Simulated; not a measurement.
# W2N: the cost of one run

Method: DFT PBE, scalar-relativistic, plane waves, PAW.

## (1) The starting structure

Symmetry: P-3m1, No. 164, trigonal system. The conventional cell has a = 2.833 Å, b = 2.833 Å, c = 17.590 Å, α = 90.00°, β = 90.00°, γ = 120.00°. W (site symmetry 3m) has 3 N at 2.10 Å in its first shell of neighbours. Around W (site symmetry 3m) lie 1 N at 1.97 Å. Around W (site symmetry 3m) lie 3 N at 2.19 Å. Around N (site symmetry -3m) lie 6 W at 2.19 Å. Around N (site symmetry 3m) lie 4 W at 1.97 to 2.10 Å.

As a file:

```xyz
9
Lattice="2.8327 0.0000 0.0000 -1.4164 2.4532 0.0000 0.0000 0.0000 17.5896" Properties=species:S:1:pos:R:3 pbc="T T T"
W     0.0000    0.0000    1.3345
W     0.0000    0.0000   16.2552
W     0.0000    1.6355    4.6137
W     1.4164    0.8177   12.9760
W     0.0000    1.6355    7.3422
W     1.4164    0.8177   10.2474
N     0.0000    0.0000    8.7948
N     0.0000    1.6355    2.6453
N     1.4164    0.8177   14.9443
```

It goes back to an entry of the Materials Project, which need not be the stable form.

This cell was relaxed beforehand with the same method: volume 13.58 Å³/atom, gap on the mesh none (metal).

## (2) Zero of energy

The reference gives a free energy of -63456.3215 eV, pressure 0.18 GPa, largest force 0.072 eV/Å and gap on the mesh none (metal). It was computed beforehand with the settings of the runs below.

## (3) Setting up rattled cells

All atoms are moved at random with no net shift, in some cells together with a random strain.

## (4) Point rms move = 0.103 Å

input.yaml

```yaml
crystal:
  lattice:
    - [2.8327423469, 0.0, 0.0]
    - [-1.4163711734, 2.4532268348, 0.0]
    - [0.0, 0.0, 17.5896328321]
  atoms:
    - { symbol: W, position: [-0.0021201963, -0.0460639227, 0.0714301927] }
    - { symbol: W, position: [0.0240103352, 0.0205681789, 0.9275347212] }
    - { symbol: W, position: [0.3083427879, 0.656913801, 0.2623636738] }
    - { symbol: W, position: [0.6456424607, 0.2854628969, 0.7331537902] }
    - { symbol: W, position: [0.3416035758, 0.723146692, 0.4186143133] }
    - { symbol: W, position: [0.6575926818, 0.3375342139, 0.5851128429] }
    - { symbol: "N", position: [0.0232954251, -0.003575811, 0.4972615435] }
    - { symbol: "N", position: [0.3262115092, 0.6826308977, 0.1542074319] }
    - { symbol: "N", position: [0.6754214207, 0.3433830533, 0.8503214904] }
basis:
  ecutwfc: 420
kpoints:
  mp_grid: { grid: [18, 18, 4] }
hamiltonian:
  xc: pbe
scf:
  occupations: { method: gaussian, width: 0.15 }
output:
  forces: true
  stress: true
  eigenvalues: true
```

Command:

```
$ dft run input.yaml --threads 2 --pin off --max-ram 5120MiB --backend cpu --events-out ev --progress --plain --runs-dir out
```

Q: Estimate wall time and peak memory on 2 threads of Oxide Virtual Turin-like (Zen 5), shared host.

About 3.8 min, with a peak of 2.9 GiB.
